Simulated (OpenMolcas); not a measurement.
# Au²⁺ among point charges: CASSCF and CASPT2 levels and susceptibility

How does a field of 6 point charges split the states of Au²⁺, and what χT follows?

The numbers are computed with OpenMolcas 26.06 (state-averaged CASSCF and CASPT2, spin-orbit coupling by RASSI with atomic mean-field integrals), except any that are marked as measured or tabulated.

### Step 1. The atom as given

| Item | Value |
| --- | --- |
| Species | Au²⁺ (gold, Z = 79, 77 electrons) |
| Basis | ANO-RCC-VTZP [8s7p5d3f1g], 84 functions |
| Scalar Hamiltonian | DKH2, point nucleus |
| Inactive shells | 1s 2s 2p 3s 3p 3d 4s 4p 4d 4f 5s 5p |
| Active space | 9 electrons in 5 orbitals (5d) |
| Some configurations of this space | 5d9 |
| Orbitals | optimised for each spin and parity, averaged over all roots |

Outer shells as boxes (Hund's rule):

5d9
```
5d [↑↓][↑↓][↑↓][↑↓][↑ ]
```

The ion sits among 6 point charges of -1.7 e arranged as an octahedron (Oh), 2.33 Å from the ion.

Each step is its own input file, run in one work folder so that later steps find the files of earlier ones. Labels, J, g values, rates, χT and fits are worked out afterwards by a script from the matrices that RASSI stores. The input lists half of the charges; inversion (Group=XYZ) makes the rest.

### Step 2. Basis and integrals

The input, a.inp:

```
&GATEWAY
Coord
1

Au 0.0 0.0 0.0
Basis=ANO-RCC-VTZP
Group=XYZ
NoMove
AngMom=0.0 0.0 0.0
AMFI
XField
3 Angstrom 0
2.330000 0.000000 0.000000 -1.700000
0.000000 2.330000 0.000000 -1.700000
0.000000 0.000000 2.330000 -1.700000
&SEWARD
```

The run is started by

```sh
> OMP_NUM_THREADS=1 MOLCAS_MEM=1689 MOLCAS_PROJECT=a pymolcas a.inp > a.log
```

The log of the run:

```text
Basis set label: AU.ANO-RCC...8S7P5D3F1G.

      Electronic valence basis set:
      ------------------
      Associated Effective Charge  79.000000 au
      Associated Actual Charge     79.000000 au
      Nuclear Model: Point charge

      Shell  nPrim  nBasis  Cartesian Spherical Contaminant
         s      24       8        X
         p      21       7        X
         d      15       5                 X
         f      11       3                 X
         g       4       1                 X
                  Relativistic Douglas-Kroll-Hess integrals:
                    - DKH order of Hamiltonian: 2
                    - DKH order of Properties : 0
                  Atomic mean-field integrals
```

### Step 3. Reference wave functions, doublets of even parity, 5 roots

The input, a.inp:

```
&RASSCF
FileOrb=start.orb
Symmetry=1
Spin=2
nActEl=9 0 0
Inactive=15 19
Ras2=5 0
CIRoot=5 5 1
SDav=5
CIMx=300
Iter=120 100
PrWF=0.3
OrbListing=Nothing
MaxOrb=0
>>> COPY $Project.JobIph JOB001
```

The run is started by

```sh
> OMP_NUM_THREADS=1 MOLCAS_MEM=1689 MOLCAS_PROJECT=a pymolcas a.inp > a.log
```

start.orb holds the contracted functions of the basis, ordered by shell, or the orbitals of the step before.

The log of the run (excerpt; [...] marks lines left out):

```text
[...]
      Number of active orbitals                  5
[...]
      Spin quantum number                      0.5
[...]
      Active orbitals                            5   0
[...]
      Number of CSFs                             5
      Number of root(s) required                 5
[...]
      Convergence after  9 iterations
[...]
      Natural orbitals and occupation numbers for root  1
      sym 1:   2.000000   2.000000   1.000000   2.000000   2.000000
      Natural orbitals and occupation numbers for root  2
      sym 1:   2.000000   2.000000   2.000000   1.000000   2.000000
      Natural orbitals and occupation numbers for root  3
      sym 1:   2.000000   1.000000   2.000000   2.000000   2.000000
::    RASSCF root number  1 Total energy: -18997.30522556
::    RASSCF root number  2 Total energy: -18997.30522556
::    RASSCF root number  3 Total energy: -18997.28513786
::    RASSCF root number  4 Total energy: -18997.28513786
::    RASSCF root number  5 Total energy: -18997.28513786
```

### Step 4. State interaction with spin-orbit coupling

The input, a.inp:

```
&RASSI
NrOfJobIphs=1 5
1 2 3 4 5
IphNames
JOB001
EJob
SpinOrbit
DIPRint=1.0
SOCoupling=1000.0
Subsets=2
Property=9
'ANGMOM' 1 'ANGMOM' 2 'ANGMOM' 3 'MLTPL  1' 1 'MLTPL  1' 2 'MLTPL  1' 3
'AMFI' 1 'AMFI' 2 'AMFI' 3
SOProperty=3
'ANGMOM' 1 'ANGMOM' 2 'ANGMOM' 3
```

The log of the run (excerpt; [...] marks lines left out):

```text
SPIN-FREE ENERGIES:
  (Shifted by EMIN (a.u.) =     -18997.3052255633)
 SF State       Relative EMIN(au)   Rel lowest level(eV)    D:o, cm**(-1)      L_eff
     1             0.0000000000        0.0000000000              0.0000         2.0
     2             0.0000000000        0.0000000000              0.0000         2.0
     3             0.0200877041        0.5466142737           4408.7414         2.0
     4             0.0200877041        0.5466142737           4408.7414         2.0
     5             0.0200877041        0.5466142737           4408.7414         2.0
     Dipole printing threshold changed to   1.00000000E+00
Eigenvalues of complex Hamiltonian:
   -----------------------------------
  (Shifted by EMIN (a.u.) =     -18997.3052255633)
 SO State       Relative EMIN(au)   Rel lowest level(eV)    D:o, cm**(-1)     J-value
     1            -0.0172067107        0.0000000000              0.0000         1.7
     2            -0.0172067107        0.0000000000              0.0000         1.8
     3            -0.0172067107        0.0000000000              0.0000         1.9
     4            -0.0172067107        0.0000000000              0.0000         2.3
     5            -0.0031566144        0.3823225966           3083.6397         2.0
     6            -0.0031566144        0.3823225966           3083.6397         2.0
     7             0.0489165740        1.7993062403          14512.3835         0.8
     8             0.0489165740        1.7993062403          14512.3835         1.5
     9             0.0489165740        1.7993062403          14512.3835         0.8
    10             0.0489165740        1.7993062403          14512.3835         1.5
Weights of the five most important spin-orbit-free states for each spin-orbit state.
[...]
```

These steps: 1.9 s of run time, 1 thread, shared host.

States without spin-orbit coupling:

| state | degeneracy | E (cm-1) | free-ion L (%) |
| --- | --- | --- | --- |
| 2E | 2 | 0 | D (100) |
| 2T2 | 3 | 4409 | D (100) |

With spin-orbit coupling:

```csv
E (cm-1),Degeneracy,Label,2S+1,g
0.0,4,Γ8,2,
3084,2,Γ7,2,2.00 2.00 2.00
14512,4,Γ8,2,
```

Principal g values are given for doublets only; a zero marks a field direction without first-order Zeeman splitting.

Powder χT (cm³ K/mol): 0.99 at 2 K, 0.99 at 5 K, 0.99 at 10 K, 0.99 at 20 K, 1.00 at 50 K, 1.01 at 100 K, 1.03 at 150 K, 1.04 at 200 K, 1.05 at 250 K, 1.06 at 300 K.

A ligand-field fit to the states below 45000 cm-1 gives 10Dq = 4409 cm-1, the gap between the two states.

Orbitals of the lowest block (energies include the constant potential of the surroundings):

| shell | space | energy (hartree) | mean occupation | ⟨r²⟩ (bohr²) |
| --- | --- | --- | --- | --- |
| 1s | inactive | -2974.4592 | 2.000 | 0.000362 |
| 2s | inactive | -529.5719 | 2.000 | 0.00591 |
| 2p | inactive | -460.0861 | 6.000 | 0.00497 |
| 3s | inactive | -126.3700 | 2.000 | 0.0385 |
| 3p | inactive | -105.7399 | 6.000 | 0.0394 |
| 3d | inactive | -82.5265 | 10.000 | 0.0330 |
| 4s | inactive | -27.5895 | 2.000 | 0.187 |
| 4p | inactive | -20.6665 | 6.000 | 0.212 |
| 4d | inactive | -11.9525 | 10.000 | 0.242 |
| 4f | inactive | -2.2917 | 14.000 | 0.296 |
| 5s | inactive | -3.1647 | 2.000 | 0.997 |
| 5p | inactive | -1.2278 | 6.000 | 1.31 |
| 5d | RAS2 |  | 9.000 | 2.59 |

### Step 5. CASPT2: IPEA 0.25, imaginary shift 0.1 (closed shells correlated: 5s 5p)

The input, a.inp:

```
>>> COPY JOB001 $Project.JobIph
&CASPT2
Multistate=5 1 2 3 4 5
NoMult
Frozen=14 16
IPEA=0.25
Imaginary=0.1
MaxIter=60
WThr=0.0 0.3 0.05
PrWF=0.5
NoMix
```

The log of the run:

```text
Orbital specifications:
      -----------------------

      Symmetry species                           1   2
                                                ag  au
      Frozen orbitals                           14  16
      Inactive orbitals                          1   3
      Active orbitals                            5   0
      Secondary orbitals                        22  23
      Deleted orbitals                           0   0
      Number of basis functions                 42  42
Type of calculation                        SS-CASPT2
      Fock operator                              state-specific
      IPEA shift                                 0.25
      Real shift                                 0.00
      Imaginary shift                            0.10
      The input orbitals will be transformed to quasi-canonical
Reference energy:      -18997.3052255633
      E2 (Non-variational):      -0.4618213640
      Shift correction:          -0.0001979993
      E2 (Variational):          -0.4620193633
      Total energy:          -18997.7672449266
      Residual norm:              0.0000003130
      Reference weight:           0.92367
      Contributions to the CASPT2 correlation energy
      Active & Virtual Only:         -0.2477894942
      One Inactive Excited:          -0.1604440856
      Two Inactive Excited:          -0.0535877842
Reference energy:      -18997.3052255633
      E2 (Non-variational):      -0.4618530703
      Shift correction:          -0.0002002397
      E2 (Variational):          -0.4620533100
      Total energy:          -18997.7672788733
      Residual norm:              0.0000003088
      Reference weight:           0.92359
      Contributions to the CASPT2 correlation energy
      Active & Virtual Only:         -0.2478217435
      One Inactive Excited:          -0.1604435358
      Two Inactive Excited:          -0.0535877910
::    CASPT2 Root  1     Total energy: -18997.76724493
::    CASPT2 Root  2     Total energy: -18997.76727887
::    CASPT2 Root  3     Total energy: -18997.74625680
::    CASPT2 Root  4     Total energy: -18997.74625553
::    CASPT2 Root  5     Total energy: -18997.74583424
```

This run took 0.98 s in all on 1 thread, shared host.

SS-CASPT2: lowest energy less the reference's lowest, -0.4620 hartree; reference weights 0.924.

Spin-free states, with their symmetry labels:

| state | degeneracy | E (cm-1) | free-ion L (%) |
| --- | --- | --- | --- |
| 2E | 2 | 0 | D (100) |
| 2T2 | 3 | 4641 | D (100) |

With spin-orbit coupling:

| E (cm-1) | Degeneracy | Label | 2S+1 | g |
| --- | --- | --- | --- | --- |
| 0 | 4 | Γ8 | 2 |  |
| 3260 | 2 | Γ7 | 2 | 2.00 2.00 2.00 |
| 14630 | 4 | Γ8 | 2 |  |

Powder χT (cm³ K/mol): 0.99 at 2 K, 0.99 at 5 K, 0.99 at 10 K, 0.99 at 20 K, 1.00 at 50 K, 1.01 at 100 K, 1.02 at 150 K, 1.03 at 200 K, 1.05 at 250 K, 1.06 at 300 K.

A ligand-field fit to the states below 45000 cm-1 gives 10Dq = 4641 cm-1, the gap between the two states.

### Step 6. The methods side by side

A. CASSCF
B. SS-CASPT2, IPEA 0.25, imaginary shift 0.1 (closed shells correlated: 5s 5p)

| method | ground state | first state of that spin (cm-1) | first gap with spin-orbit (cm-1) | χT at 300 K |
| --- | --- | --- | --- | --- |
| A | 2E | 2T2 4409 | 3083.6 | 1.06 |
| B | 2E | 2T2 4641 | 3256.2 | 1.06 |

### Step 7. Outcome

| quantity | value |
| --- | --- |
| method | SS-CASPT2, IPEA 0.25, imaginary shift 0.1 (closed shells correlated: 5s 5p) |
| spin-free ground state | 2E, 2-fold in its orbital part |
| first state of the same spin within the active space | 2T2 at 4640 cm⁻¹ |
| lowest level | 4-fold Γ8 |
| next level | 3256.2 cm⁻¹ |
| χT at 300 K | 1.06 cm³ K/mol |
| effective moment at 300 K | 2.91 μB |

Cost by method:

| method | time of its own steps | time with the reference |
| --- | --- | --- |
| A. CASSCF | 1.9 s | 1.9 s |
| B. SS-CASPT2, IPEA 0.25, imaginary shift 0.1, +5s 5p | 0.98 s | 2.9 s |

Times are of one thread on a shared host.

The spin-free ground state (2E) comes to 100 % from free-ion D terms and keeps the highest spin of the shell. χT at 300 K is 1.06, against 0.38 cm³ K/mol for the spin alone, so orbital moment adds to it. A ligand-field fit to the states below 45000 cm-1 gives 10Dq = 4641 cm-1, the gap between the two states. CASPT2 does not keep the components of a term degenerate, and the means are used. An orbital doublet at a regular site is open to a Jahn-Teller distortion, which this geometry leaves out. The field of point charges can differ much from that of real complexes. This is an electrostatic model: the charges have no orbitals.
